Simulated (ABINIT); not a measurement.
Here is an ABINIT 10.8.3 (patched build) calculation.

Contents of run.abi:

```
ndtset 2

pp_dirpath "./"
pseudos "Rh.LDA_PW-JTH.xml, Li.LDA_PW-JTH.xml"

acell 2.6523004602 2.6523004602 4.32660441 Angstrom
rprim
     1.0000000000     0.0000000000     0.0000000000
    -0.5000000000     0.8660254038     0.0000000000
     0.0000000000     0.0000000000     1.0000000000
ntypat 2
znucl 45 3
natom 2
typat 1 2
xred
     0.6666666667     0.3333333333     0.0000000000
     0.0000000000     0.0000000000     0.5000000000

ecut 20.0
pawecutdg 40.0

ixc 7

occopt 3
tsmear 0.05 eV

nstep 100

iomode 3
prtwf 0
prteig 0
prtebands 0
enunit 1
prtden1 1

kptopt1 1
ngkpt1 11 11 6
nshiftk1 1
shiftk1 0.0 0.0 0.0
nband1 14
tolvrs1 1.0e-9

iscf2 -2
getden2 1
nband2 18
nbdbuf2 2
tolwfr2 1.0e-12
kptopt2 -7
ndivsm2 6
prteig2 1
prtvol2 -3
kptbounds2
     0.0000000000     0.0000000000     0.0000000000
     0.5000000000     0.0000000000     0.0000000000
     0.3333333333     0.3333333333     0.0000000000
     0.0000000000     0.0000000000     0.0000000000
     0.0000000000     0.0000000000     0.5000000000
     0.5000000000     0.0000000000     0.5000000000
     0.3333333333     0.3333333333     0.5000000000
     0.0000000000     0.0000000000     0.5000000000
```

Potentials or basis: JTH PAW LDA v2.0.

Run with:

```sh
$ abinit run.abi > log 2>&1
```

Q: Predict the pressure.

A: -7.0 GPa.

Q: Predict the band gap on the k mesh.

A: None (metal or under the smearing width).

Levels at the corners of the path, in eV from the Fermi level:
| point | band 8 | band 9 | band 10 | band 11 | band 12 | band 13 |
| --- | --- | --- | --- | --- | --- | --- |
| Γ | -1.97 | -1.97 | 0.36 | 0.36 | 0.84 | 7.80 |
| M | -1.90 | -0.34 | 1.66 | 1.67 | 5.01 | 8.15 |
| K | -2.28 | -2.22 | -1.48 | 4.15 | 5.20 | 8.10 |
| Γ | -1.97 | -1.97 | 0.36 | 0.36 | 0.84 | 7.80 |
| A | -1.96 | -1.96 | -1.84 | 0.33 | 0.33 | 12.31 |
| L | -0.62 | -0.43 | 1.68 | 1.90 | 2.49 | 8.42 |
| H | -2.33 | -2.18 | -0.51 | 3.70 | 6.16 | 7.59 |
| A | -1.96 | -1.96 | -1.84 | 0.33 | 0.33 | 12.31 |

Time and hardware: the LDA band structure behind this (2 atoms in its input) took 36 s on one thread of Arm Neoverse V2. The host was shared with other jobs.
